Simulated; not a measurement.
# InAs: Sb on a In site

What does Sb on a In site do to the electrons of InAs (F-43m host)? The defect is relaxed in a supercell and its densities are compared with the perfect crystal's.

The COD entry's cell or inner coordinates are ideal or old and differ from later refinements, so a difference from it is no clean test against experiment.

Method: DFT PBE, scalar-relativistic, plane waves, PAW.

## Step 1: The system as given

The structure is cubic, space group F-43m (No. 216). The conventional cell has a = 6.036 Å, b = 6.036 Å, c = 6.036 Å, α = 90.00°, β = 90.00°, γ = 90.00°. In (site symmetry -43m) is surrounded by 4 As at 2.61 Å. As (site symmetry -43m) has 4 In at 2.61 Å in its first shell of neighbours.

Structure file:

```
CELL_PARAMETERS angstrom
0.00000 9.05400 9.05400
9.05400 0.00000 9.05400
9.05400 9.05400 0.00000
ATOMIC_POSITIONS crystal
In 0.00000 0.00000 0.00000
In 0.00000 0.00000 0.33333
In 0.00000 0.00000 0.66667
In 0.00000 0.33333 0.00000
In 0.00000 0.33333 0.33333
In 0.00000 0.33333 0.66667
In 0.00000 0.66667 0.00000
In 0.00000 0.66667 0.33333
In 0.00000 0.66667 0.66667
In 0.33333 0.00000 0.00000
In 0.33333 0.00000 0.33333
In 0.33333 0.00000 0.66667
In 0.33333 0.33333 0.00000
In 0.33333 0.33333 0.33333
In 0.33333 0.33333 0.66667
In 0.33333 0.66667 0.00000
In 0.33333 0.66667 0.33333
In 0.33333 0.66667 0.66667
In 0.66667 0.00000 0.00000
In 0.66667 0.00000 0.33333
In 0.66667 0.00000 0.66667
In 0.66667 0.33333 0.00000
In 0.66667 0.33333 0.33333
In 0.66667 0.33333 0.66667
In 0.66667 0.66667 0.00000
In 0.66667 0.66667 0.33333
In 0.66667 0.66667 0.66667
As 0.08333 0.08333 0.08333
As 0.08333 0.08333 0.41667
As 0.08333 0.08333 0.75000
As 0.08333 0.41667 0.08333
As 0.08333 0.41667 0.41667
As 0.08333 0.41667 0.75000
As 0.08333 0.75000 0.08333
As 0.08333 0.75000 0.41667
As 0.08333 0.75000 0.75000
As 0.41667 0.08333 0.08333
As 0.41667 0.08333 0.41667
As 0.41667 0.08333 0.75000
As 0.41667 0.41667 0.08333
As 0.41667 0.41667 0.41667
As 0.41667 0.41667 0.75000
As 0.41667 0.75000 0.08333
As 0.41667 0.75000 0.41667
As 0.41667 0.75000 0.75000
As 0.75000 0.08333 0.08333
As 0.75000 0.08333 0.41667
As 0.75000 0.08333 0.75000
As 0.75000 0.41667 0.08333
As 0.75000 0.41667 0.41667
As 0.75000 0.41667 0.75000
As 0.75000 0.75000 0.08333
As 0.75000 0.75000 0.41667
As 0.75000 0.75000 0.75000
```

The runs take a perfect supercell of 54 atoms; the defect goes to fractional position (0.000, 0.000, 0.000).

## Step 2: The perfect supercell

input.yaml

```yaml
crystal:
  lattice:
    - [0.0, 9.054, 9.054]
    - [9.054, 0.0, 9.054]
    - [9.054, 9.054, 0.0]
  atoms:
    - { symbol: In, position: [0.0, 0.0, 0.0] }
    - { symbol: In, position: [0.0, 0.0, 0.333333] }
    - { symbol: In, position: [0.0, 0.0, 0.666667] }
    - { symbol: In, position: [0.0, 0.333333, 0.0] }
    - { symbol: In, position: [0.0, 0.333333, 0.333333] }
    - { symbol: In, position: [0.0, 0.333333, 0.666667] }
    - { symbol: In, position: [0.0, 0.666667, 0.0] }
    - { symbol: In, position: [0.0, 0.666667, 0.333333] }
    - { symbol: In, position: [0.0, 0.666667, 0.666667] }
    - { symbol: In, position: [0.333333, 0.0, 0.0] }
    - { symbol: In, position: [0.333333, 0.0, 0.333333] }
    - { symbol: In, position: [0.333333, 0.0, 0.666667] }
    - { symbol: In, position: [0.333333, 0.333333, 0.0] }
    - { symbol: In, position: [0.333333, 0.333333, 0.333333] }
    - { symbol: In, position: [0.333333, 0.333333, 0.666667] }
    - { symbol: In, position: [0.333333, 0.666667, 0.0] }
    - { symbol: In, position: [0.333333, 0.666667, 0.333333] }
    - { symbol: In, position: [0.333333, 0.666667, 0.666667] }
    - { symbol: In, position: [0.666667, 0.0, 0.0] }
    - { symbol: In, position: [0.666667, 0.0, 0.333333] }
    - { symbol: In, position: [0.666667, 0.0, 0.666667] }
    - { symbol: In, position: [0.666667, 0.333333, 0.0] }
    - { symbol: In, position: [0.666667, 0.333333, 0.333333] }
    - { symbol: In, position: [0.666667, 0.333333, 0.666667] }
    - { symbol: In, position: [0.666667, 0.666667, 0.0] }
    - { symbol: In, position: [0.666667, 0.666667, 0.333333] }
    - { symbol: In, position: [0.666667, 0.666667, 0.666667] }
    - { symbol: As, position: [0.083333, 0.083333, 0.083333] }
    - { symbol: As, position: [0.083333, 0.083333, 0.416667] }
    - { symbol: As, position: [0.083333, 0.083333, 0.75] }
    - { symbol: As, position: [0.083333, 0.416667, 0.083333] }
    - { symbol: As, position: [0.083333, 0.416667, 0.416667] }
    - { symbol: As, position: [0.083333, 0.416667, 0.75] }
    - { symbol: As, position: [0.083333, 0.75, 0.083333] }
    - { symbol: As, position: [0.083333, 0.75, 0.416667] }
    - { symbol: As, position: [0.083333, 0.75, 0.75] }
    - { symbol: As, position: [0.416667, 0.083333, 0.083333] }
    - { symbol: As, position: [0.416667, 0.083333, 0.416667] }
    - { symbol: As, position: [0.416667, 0.083333, 0.75] }
    - { symbol: As, position: [0.416667, 0.416667, 0.083333] }
    - { symbol: As, position: [0.416667, 0.416667, 0.416667] }
    - { symbol: As, position: [0.416667, 0.416667, 0.75] }
    - { symbol: As, position: [0.416667, 0.75, 0.083333] }
    - { symbol: As, position: [0.416667, 0.75, 0.416667] }
    - { symbol: As, position: [0.416667, 0.75, 0.75] }
    - { symbol: As, position: [0.75, 0.083333, 0.083333] }
    - { symbol: As, position: [0.75, 0.083333, 0.416667] }
    - { symbol: As, position: [0.75, 0.083333, 0.75] }
    - { symbol: As, position: [0.75, 0.416667, 0.083333] }
    - { symbol: As, position: [0.75, 0.416667, 0.416667] }
    - { symbol: As, position: [0.75, 0.416667, 0.75] }
    - { symbol: As, position: [0.75, 0.75, 0.083333] }
    - { symbol: As, position: [0.75, 0.75, 0.416667] }
    - { symbol: As, position: [0.75, 0.75, 0.75] }
basis:
  ecutwfc: 420
  fft_grid_basis: typed
kpoints:
  mp_grid: { grid: [1, 1, 1] }
hamiltonian:
  xc: pbe
  pseudopotentials: { kind: paw }
scf:
  occupations: { method: gaussian, width: 0.05 }
output:
  forces: true
  stress: false
  eigenvalues: true
  bader: false
  write_density: true
  volumetric_format: npy
```

The run is started by

```sh
$ dft run input.yaml --threads 8 --pin off --max-ram 16384MiB --backend cpu --events-out ev --progress --plain --runs-dir out
```

The log of the run (excerpt; [...] marks lines left out):

```text
Warning: the atoms were moved onto the symmetric positions of the space group found under crystal.symmetry.tolerance 1.0e-5 (fractional; no operation is sought that the atoms, as they stand in a round, miss by more than twice it, and no atom is moved by as much as it), and the run uses [...]
Warning: RAYON_NUM_THREADS=8 ignored (pool sized by the plan → 8); use --threads N
[...]
Pseudopotentials: kind: paw
Pseudopotential: In, paw, valence charge 13, recommended cutoff 420 eV (normal), In.paw
Pseudopotential: As, paw, valence charge 15, recommended cutoff 420 eV (normal), As.paw
Functional definition: PBE
[...]
Crystal: 54 atoms, lattice volume = 1484.402 Å³
Basis set: ecut = 420 eV, 29003 PW (Γ), exchange–correlation on 180×180×180 points (8 copies of the dense FFT grid, shifted against one another)
[...]
SCF iter   7: F=-282256.794206 eV  HF=-282256.794206 eV  |F-HF|=3.32e-8  |Δ(HF+E_count)|=   3.14e-7  Δρ=1.22e-6  dr2=2.08e-8  ethr=1.32e-11  ⟨swp⟩=15.0  Hψ=2706  notcnv=0
[...]
SCF converged after 7 iterations
Free energy (F): -282256.794206 eV
[...]
E sigma→0 (E₀):  -282256.755640 eV
Entropy (-TS):   -0.077131 eV (-1.428 meV/atom)
Fermi energy:    8.037832 eV
[...]
--- Forces (eV/Å), atoms counted from 1 ---
  atom   1  In     0.00000000     0.00000000     0.00000000
  atom   2  In     0.00000000     0.00000000     0.00000000
  atom   3  In     0.00000000    -0.00000000     0.00000000
  atom   4  In     0.00000000    -0.00000000    -0.00000000
  atom   5  In     0.00000000    -0.00000000    -0.00000000
  atom   6  In     0.00000000     0.00000000    -0.00000000
  atom   7  In     0.00000000     0.00000000    -0.00000000
  atom   8  In     0.00000000     0.00000000    -0.00000000
[...]
--- Band table (eV) ---
[...]
```

Wall time 9.4 s (8 threads of Arm Neoverse V2, shared host); peak memory 2.2 GiB.

## Step 3: Relaxing the defect cell

Atoms within 3.2 Å of the site are nudged at random by about 0.03 Å, and the nearest get small starting moments, so that symmetry and spin can break.

Edit input.yaml of step 2 so:

```diff
@@ -6,3 +6,3 @@
   atoms:
-    - { symbol: In, position: [0.0, 0.0, 0.0] }
+    - { symbol: Sb, position: [0.0007067411, 0.0041038697, -0.0073825706], spin: 0.5 }
     - { symbol: In, position: [0.0, 0.0, 0.333333] }
@@ -33,5 +33,5 @@
     - { symbol: In, position: [0.666667, 0.666667, 0.666667] }
-    - { symbol: As, position: [0.083333, 0.083333, 0.083333] }
+    - { symbol: As, position: [0.0861554074, 0.0806227337, 0.0825893013], spin: 0.5 }
     - { symbol: As, position: [0.083333, 0.083333, 0.416667] }
-    - { symbol: As, position: [0.083333, 0.083333, 0.75] }
+    - { symbol: As, position: [0.0864217979, 0.0780437771, 0.7525649337], spin: 0.5 }
     - { symbol: As, position: [0.083333, 0.416667, 0.083333] }
@@ -39,3 +39,3 @@
     - { symbol: As, position: [0.083333, 0.416667, 0.75] }
-    - { symbol: As, position: [0.083333, 0.75, 0.083333] }
+    - { symbol: As, position: [0.0850330082, 0.745415384, 0.0824032568], spin: 0.5 }
     - { symbol: As, position: [0.083333, 0.75, 0.416667] }
@@ -51,3 +51,3 @@
     - { symbol: As, position: [0.416667, 0.75, 0.75] }
-    - { symbol: As, position: [0.75, 0.083333, 0.083333] }
+    - { symbol: As, position: [0.7509971068, 0.0862245311, 0.0805442406], spin: 0.5 }
     - { symbol: As, position: [0.75, 0.083333, 0.416667] }
@@ -60,2 +60,4 @@
     - { symbol: As, position: [0.75, 0.75, 0.75] }
+magnetization:
+  spin_polarized: true
 basis:
@@ -73,5 +75,10 @@
   stress: false
-  eigenvalues: true
+  eigenvalues: false
   bader: false
-  write_density: true
+  write_density: false
   volumetric_format: npy
+  populations: true
+relax:
+  adjacent_minimum: "off"
+  max_steps: 30
+  f_tol: 0.05
```

The run is started by

```sh
$ dft run input.yaml --threads 8 --pin off --max-ram 16384MiB --backend cpu --events-out ev --progress --plain --runs-dir out
```

The log of the run (excerpt; [...] marks lines left out):

```text
settings of this run that can trade accuracy for cost: output.eigenvalues: false. Do not mix this run's numbers with those of runs without the same settings; the input reference describes each key
Warning: RAYON_NUM_THREADS=8 ignored (pool sized by the plan → 8); use --threads N
[...]
[... 1 set-up line as earlier in the session ...]
Pseudopotential: Sb, paw, valence charge 15, recommended cutoff 420 eV (normal), Sb.paw
[... 2 set-up lines as earlier in the session ...]
[...]
WARN: the starting moments were not kept: the SCF closed with an absolute magnetisation of 1.9e-3 μB, where they sum to 2.5 μB in size (5 sites). That is at most 0.1 of that sum. Measured as dr2_m measures the in/out step, that magnetisation stands 4.2e-8 eV from none, at or under the [...]
    41     As     15.3263    -0.0000
    42     As     15.3238    -0.0000
    43     As     15.3263    -0.0000
    44     As     15.3237    -0.0000
    45     As     15.2838    -0.0000
    46     As     15.3237     0.0000
    47     As     15.3236     0.0000
    48     As     15.3236     0.0000
    49     As     15.3263    -0.0000
    50     As     15.3235     0.0000
    51     As     15.3237    -0.0000
    52     As     15.3237     0.0000
    53     As     15.3274     0.0000
  spilling = 0.001328 (of n_electrons = 758.000000)
settings of this run that can trade accuracy for cost: output.eigenvalues: false. Do not mix this run's numbers with those of runs without the same settings; the input reference describes each key
```

It took 66 s on 8 threads of Arm Neoverse V2, shared host; peak memory 3.7 GiB.

```tsv
step	energy from step 1 (eV)	largest force component (eV/Å)
1	0.000	0.959
2	-0.087	0.617
3	-0.189	0.015
4	-0.189	0.015
```

(Continued in part 2 of 4.)
